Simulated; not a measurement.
# C3H6FIn: a spread of methods and bases, part 2 of 2

Gaussian basis; the settings change from run to run. Earlier steps stand in the parts before.

### 5 r2SCANh/def2-TZVPP

Options: charge +1, multiplicity 2, atoms shaken by 0.08 Å, the search for lower states set to off.

Input file in.yaml:

```yaml
crystal:
  periodic: [false, false, false]
  atoms:
    - {symbol: C, position_ang: [-0.995085, -0.286753, 2.426622]}
    - {symbol: C, position_ang: [-0.299449, -0.308419, 1.320476]}
    - {symbol: F, position_ang: [0.845679, -1.199489, 1.490692]}
    - {symbol: In, position_ang: [-0.454839, 0.398546, -0.680759]}
    - {symbol: C, position_ang: [0.840675, -0.050618, -2.294031]}
    - {symbol: H, position_ang: [-1.740674, 0.694776, 2.216793]}
    - {symbol: H, position_ang: [-0.845343, -0.619419, 3.458046]}
    - {symbol: H, position_ang: [-1.653024, 1.609356, -0.755993]}
    - {symbol: H, position_ang: [2.021156, -0.344789, -1.762588]}
    - {symbol: H, position_ang: [0.474257, -0.899765, -2.789070]}
    - {symbol: H, position_ang: [1.310294, 0.819985, -2.920788]}
basis:
  gaussian: {orbitals: def2-TZVPP}
total_charge: 1
magnetization: {spin_polarized: true, initial_magnetization: 1}
hamiltonian: {xc: {name: r2SCANh}}
scf: {lower_state_search: off}
output: {forces: true}
```

Launch:

```bash
dft run in.yaml --threads 4 --pin off --events-out ev --progress --plain --max-ram 10444MiB
```

The log of the run (excerpt; [...] marks lines left out):

```text
Functional definition: r2SCANh
  name "r2SCANh"
  cite "Bursch, Neugebauer, Ehlert & Grimme, J. Chem. Phys. 156, 134105 (2022) doi:10.1063/5.0086040"
  cite "Furness, Kaplan, Ning, Perdew & Sun, J. Phys. Chem. Lett. 11, 8208 (2020) doi:10.1021/acs.jpclett.0c02405"
  cite "Furness, Kaplan, Ning, Perdew & Sun, J. Phys. Chem. Lett. 11, 9248 (2020) doi:10.1021/acs.jpclett.0c03077"
  parent r2scan
[...]
1438 factors; their error is unknown
[...]
mean field -11087.37646214 eV, -407.4535696901 hartree, gradient 5.2e-6 eV, S^2 0.764982; 0 other end points of the search recorded, 0 dependent functions left out
[...]
reference -11087.37647606 eV, -407.4535702016 hartree; 27, 26 occupied and 231, 232 virtual orbitals, 1438 factors
Total energy: -11087.37647606 eV, -407.4535702016 hartree
Atom 0 at    -0.995085    -0.286753     2.426622 Å, force    -3.712886     5.093380     1.086176 eV/Å
[...]
Atom 2 at     0.845679    -1.199489     1.490692 Å, force    -1.523983     1.793723    -0.903289 eV/Å
Atom 3 at    -0.454839     0.398546    -0.680759 Å, force     0.682823     0.245163    -0.403240 eV/Å
Atom 4 at     0.840675    -0.050618    -2.294031 Å, force     5.609990     1.817807     1.045744 eV/Å
Atom 5 at    -1.740674     0.694776     2.216793 Å, force     1.284393    -2.952145     1.333146 eV/Å
Atom 6 at    -0.845343    -0.619419     3.458046 Å, force    -0.024452    -0.403933    -0.692024 eV/Å
Atom 7 at    -1.653024     1.609356    -0.755993 Å, force    -0.299400     0.389911    -0.053475 eV/Å
Atom 8 at     2.021156    -0.344789    -1.762588 Å, force    -3.659455     0.390738    -0.844407 eV/Å
Atom 9 at     0.474257    -0.899765    -2.789070 Å, force    -0.343939    -0.902452    -1.116885 eV/Å
Atom 10 at     1.310294     0.819985    -2.920788 Å, force    -1.877455    -1.587139     0.744762 eV/Å
Dipole moment:    -0.263479     0.159185     0.154922 e Å
Checks for a lower state left out: stability, starts, cluster_reference, orbital_swaps, neighbouring_geometries, increment
```

It took 13 s on 4 threads of Arm Neoverse V2, shared host; peak memory 0.8 GiB.

Largest force 6.396 eV/Å, ⟨S²⟩ 0.765.

### 6 wB97X-V/def2-TZVP

Options: multiplicity 3, restricted open-shell orbitals, coordinates scaled by 1.12, high accuracy, the search for lower states set to off.

Input file in.yaml:

```yaml
crystal:
  periodic: [false, false, false]
  atoms:
    - {symbol: C, position_ang: [-1.033538, -0.169430, 2.676264]}
    - {symbol: C, position_ang: [-0.159554, -0.413684, 1.499200]}
    - {symbol: F, position_ang: [1.000500, -1.384959, 1.670666]}
    - {symbol: In, position_ang: [-0.411510, 0.598932, -0.684954]}
    - {symbol: C, position_ang: [1.130228, 0.000205, -2.425949]}
    - {symbol: H, position_ang: [-1.966926, 0.597852, 2.577119]}
    - {symbol: H, position_ang: [-0.844723, -0.717024, 3.746262]}
    - {symbol: H, position_ang: [-1.890760, 1.832344, -0.844104]}
    - {symbol: H, position_ang: [2.145829, -0.481413, -1.949820]}
    - {symbol: H, position_ang: [0.611636, -0.833859, -3.155973]}
    - {symbol: H, position_ang: [1.418817, 0.971023, -3.108689]}
basis:
  gaussian: {orbitals: def2-TZVP}
magnetization: {spin_polarized: false, initial_magnetization: 2}
hamiltonian: {xc: {name: wB97X-V}}
accuracy: high
scf: {lower_state_search: off}
output: {forces: true}
```

The command is unchanged.

The log of the run (excerpt; [...] marks lines left out):

```text
Functional definition: wB97X-V
  name "wB97X-V"
  cite "Mardirossian & Head-Gordon, Phys. Chem. Chem. Phys. 16, 9904 (2014) doi:10.1039/C3CP54374A"
  cite "Becke, J. Chem. Phys. 107, 8554 (1997) doi:10.1063/1.475007"
  cite "Vydrov & Van Voorhis, J. Chem. Phys. 133, 244103 (2010) doi:10.1063/1.3521275"
[...]
      + integral(e_c_pw_opposite_spin*poly(b97_u_opposite, cos0, cos1)) + vv10(b, c)
[...]
4050 factors; integrals over basis functions are off by at most 2.7e-8 eV
607 factors; integrals over basis functions are off by at most 2.1e-9 eV
[...]
mean field -11090.79590544 eV, -407.5792319136 hartree, gradient 8.0e-8 eV, S^2 2.000000; 0 other end points of the search recorded, 0 dependent functions left out
[...]
reference -11090.79590550 eV, -407.5792319156 hartree; 28, 26 occupied and 182, 184 virtual orbitals, 4050 factors
Total energy: -11090.79590550 eV, -407.5792319156 hartree
[...]
Atom 2 at     1.000500    -1.384959     1.670666 Å, force    -2.754940     2.170640    -0.032853 eV/Å
Atom 3 at    -0.411510     0.598932    -0.684954 Å, force    -1.199757     0.164725     2.662843 eV/Å
Atom 4 at     1.130228     0.000205    -2.425949 Å, force     4.276333    -1.801548    -5.167996 eV/Å
Atom 5 at    -1.966926     0.597852     2.577119 Å, force     2.561583    -2.048994     0.116188 eV/Å
Atom 6 at    -0.844723    -0.717024     3.746262 Å, force    -0.479518     1.455864    -2.862545 eV/Å
Atom 7 at    -1.890760     1.832344    -0.844104 Å, force    -0.122441     0.082808    -0.140769 eV/Å
Atom 8 at     2.145829    -0.481413    -1.949820 Å, force    -2.682910     1.279045    -0.578382 eV/Å
Atom 9 at     0.611636    -0.833859    -3.155973 Å, force     0.787388     2.040702     2.090618 eV/Å
Atom 10 at     1.418817     0.971023    -3.108689 Å, force    -0.998694    -2.080674     2.006749 eV/Å
Dipole moment:     0.100857     0.204494    -0.856081 e Å
Checks for a lower state left out: stability, starts, cluster_reference, orbital_swaps, neighbouring_geometries, increment
```

Wall time 98 s (4 threads of Arm Neoverse V2, shared host); peak memory 1.4 GiB.

Largest force 6.946 eV/Å, dipole 4.26 D.

### 7 BCCD(T)/STO-3G

Options: atoms shaken by 0.15 Å, finite nuclei, a point charge of 1.00 e beside it, high accuracy.

Input file in.yaml:

```yaml
crystal:
  periodic: [false, false, false]
  atoms:
    - {symbol: C, position_ang: [-0.811368, -0.073412, 2.218306]}
    - {symbol: C, position_ang: [-0.275246, -0.404293, 1.315618]}
    - {symbol: F, position_ang: [0.660034, -1.199054, 1.698768]}
    - {symbol: In, position_ang: [-0.327985, 0.625280, -0.527471]}
    - {symbol: C, position_ang: [1.096130, 0.018191, -2.170812]}
    - {symbol: H, position_ang: [-1.856385, 0.735925, 2.271056]}
    - {symbol: H, position_ang: [-0.870124, -0.589360, 3.402035]}
    - {symbol: H, position_ang: [-1.785076, 1.602836, -0.755570]}
    - {symbol: H, position_ang: [1.927288, -0.682689, -1.851518]}
    - {symbol: H, position_ang: [0.476959, -0.606345, -2.667127]}
    - {symbol: H, position_ang: [1.307939, 0.866031, -3.091213]}
basis:
  gaussian: {orbitals: STO-3G, nuclear_model: gaussian, point_charges: [{charge: 1.00, position_ang: [6.825, -0.755, 0.450]}]}
hamiltonian: {xc: {name: HF}}
correlation: {method: bccd_t}
accuracy: high
```

Launched as before.

The log of the run (excerpt; [...] marks lines left out):

```text
Functional definition: HF
  name "HF"
  cite "Fock, Z. Phys. 61, 126 (1930) doi:10.1007/BF01340294"
  parent pbe
[...]
1074 factors; integrals over basis functions are off by at most 1.0e-8 eV
[...]
mean field -160446.02176968 eV, -5896.2825458162 hartree, gradient 2.9e-8 eV, S^2 0.000000; 0 other end points of the search recorded, 0 dependent functions left out
22 core orbitals not correlated: weight in the atoms' cores, before any rotation towards them, 1.000 or more for the frozen orbitals, at most 0.000 for the correlated occupied ones
reference -160446.02176968 eV, -5896.2825458162 hartree; 19, 19 occupied and 12, 12 virtual orbitals, 1074 factors
second order -5.81833851 eV of doubles, -0.00000000 eV of singles
cycle   1  -6.95128726 eV  change    -1.1e0 eV  update   9.5e-2
[...]
cycle  23  -7.62370669 eV  change    2.2e-9 eV  update   2.8e-9
perturbative correction -0.11788321 eV, -0.0043321280 hartree
Total energy: -160453.76335958 eV, -5896.5670439975 hartree
```

Run time: 1.2 s. Hardware: 4 threads of Arm Neoverse V2, shared host.

### 8 B2GP-PLYP/ANO-RCC-VTZP

Input file in.yaml:

```yaml
crystal:
  periodic: [false, false, false]
  atoms:
    - {symbol: C, position_ang: [-0.922801, -0.151277, 2.389521]}
    - {symbol: C, position_ang: [-0.142459, -0.369361, 1.338571]}
    - {symbol: F, position_ang: [0.893304, -1.236570, 1.491666]}
    - {symbol: In, position_ang: [-0.367420, 0.534760, -0.611566]}
    - {symbol: C, position_ang: [1.009132, 0.000183, -2.166026]}
    - {symbol: H, position_ang: [-1.756184, 0.533797, 2.300999]}
    - {symbol: H, position_ang: [-0.754217, -0.640200, 3.344877]}
    - {symbol: H, position_ang: [-1.688179, 1.636022, -0.753664]}
    - {symbol: H, position_ang: [1.915919, -0.429833, -1.740911]}
    - {symbol: H, position_ang: [0.546104, -0.744517, -2.817833]}
    - {symbol: H, position_ang: [1.266801, 0.866985, -2.775616]}
basis:
  gaussian: {orbitals: ANO-RCC-VTZP}
hamiltonian: {xc: {name: B2GP-PLYP}}
output: {forces: true}
```

Launched as before.

The log of the run (excerpt; [...] marks lines left out):

```text
Functional definition: B2GP-PLYP
  name "B2GP-PLYP"
  cite "Karton, Tarnopolsky, Lamère, Schatz & Martin, J. Phys. Chem. A 112, 12868 (2008) doi:10.1021/jp801805p"
  cite "Becke, Phys. Rev. A 38, 3098 (1988) doi:10.1103/PhysRevA.38.3098"
  cite "Lee, Yang & Parr, Phys. Rev. B 37, 785 (1988) doi:10.1103/PhysRevB.37.785"
[...]
1753 factors; integrals over basis functions are off by at most 1.1e-3 eV
[...]
mean field -165917.71006533 eV, -6097.3633818377 hartree, gradient 2.5e-6 eV, S^2 0.000000; 0 other end points of the search recorded, 0 dependent functions left out
22 core orbitals not correlated: weight in the atoms' cores, before any rotation towards them, 1.000 or more for the frozen orbitals, at most 0.000 for the correlated occupied ones
reference -165917.71023636 eV, -6097.3633881231 hartree; 19, 19 occupied and 231, 231 virtual orbitals, 1753 factors
[...]
Atom 1 at    -0.142459    -0.369361     1.338571 Å, force    -0.164519     0.193488    -0.169519 eV/Å
Atom 2 at     0.893304    -1.236570     1.491666 Å, force     0.206585    -0.182065     0.054781 eV/Å
Atom 3 at    -0.367420     0.534760    -0.611566 Å, force    -0.092629     0.075133    -0.002377 eV/Å
Atom 4 at     1.009132     0.000183    -2.166026 Å, force     0.110987    -0.048578    -0.131025 eV/Å
Atom 5 at    -1.756184     0.533797     2.300999 Å, force     0.151279    -0.118995     0.003918 eV/Å
Atom 6 at    -0.754217    -0.640200     3.344877 Å, force    -0.020480     0.076563    -0.161919 eV/Å
Atom 7 at    -1.688179     1.636022    -0.753664 Å, force     0.095438    -0.081132     0.010848 eV/Å
Atom 8 at     1.915919    -0.429833    -1.740911 Å, force    -0.134055     0.065447    -0.063871 eV/Å
Atom 9 at     0.546104    -0.744517    -2.817833 Å, force     0.063108     0.104644     0.094479 eV/Å
Atom 10 at     1.266801     0.866985    -2.775616 Å, force    -0.035664    -0.122914     0.093529 eV/Å
Dipole moment:    -0.128471     0.168371    -0.190676 e Å
```

Run time: 54 s. Hardware: 4 threads of Arm Neoverse V2, shared host; peak memory 1.4 GiB.

Largest force 0.328 eV/Å, dipole 1.37 D.

### 9 All runs side by side

```tsv
level	charge	multiplicity	geometry	functions	energy (eV)	time
CAM-B3LYP/def2-mTZVP	0	3	relaxed, point charge	130	-11093.273	6 s
wB97X/def2-SVP	0	1	shaken, point charge	112	-11080.156	26 s
BHLYP/ANO-RCC-VTZP	-1	2	relaxed	272	-165955.241	34 s
r2SCANh/def2-TZVPP	1	2	shaken	258	-11087.376	13 s
wB97X-V/def2-TZVP	0	3	scaled	210	-11090.796	98 s
BCCD(T)/STO-3G	0	1	shaken, point charge	53	-160453.763	1.2 s
B2GP-PLYP/ANO-RCC-VTZP	0	1	relaxed	272	-165931.639	54 s
```

### 10 Results

What follows sums up all 2 parts.

```
quantity                    value
    runs                        7
quickest    BCCD(T)/STO-3G, 1.2 s
 slowest  wB97X-V/def2-TZVP, 98 s
```

What this shows: The runs differ in state or geometry as well as level, so their energies can't be set against each other. wB97X-V/def2-TZVP took 78 times as long as BCCD(T)/STO-3G. The jobs differ in tasks and options as well as level. At the PBE0-D4/def2-TZVP geometry and in the same state, runs without warnings or point charges leave forces up to 0.33 eV/Å (B2GP-PLYP/ANO-RCC-VTZP).
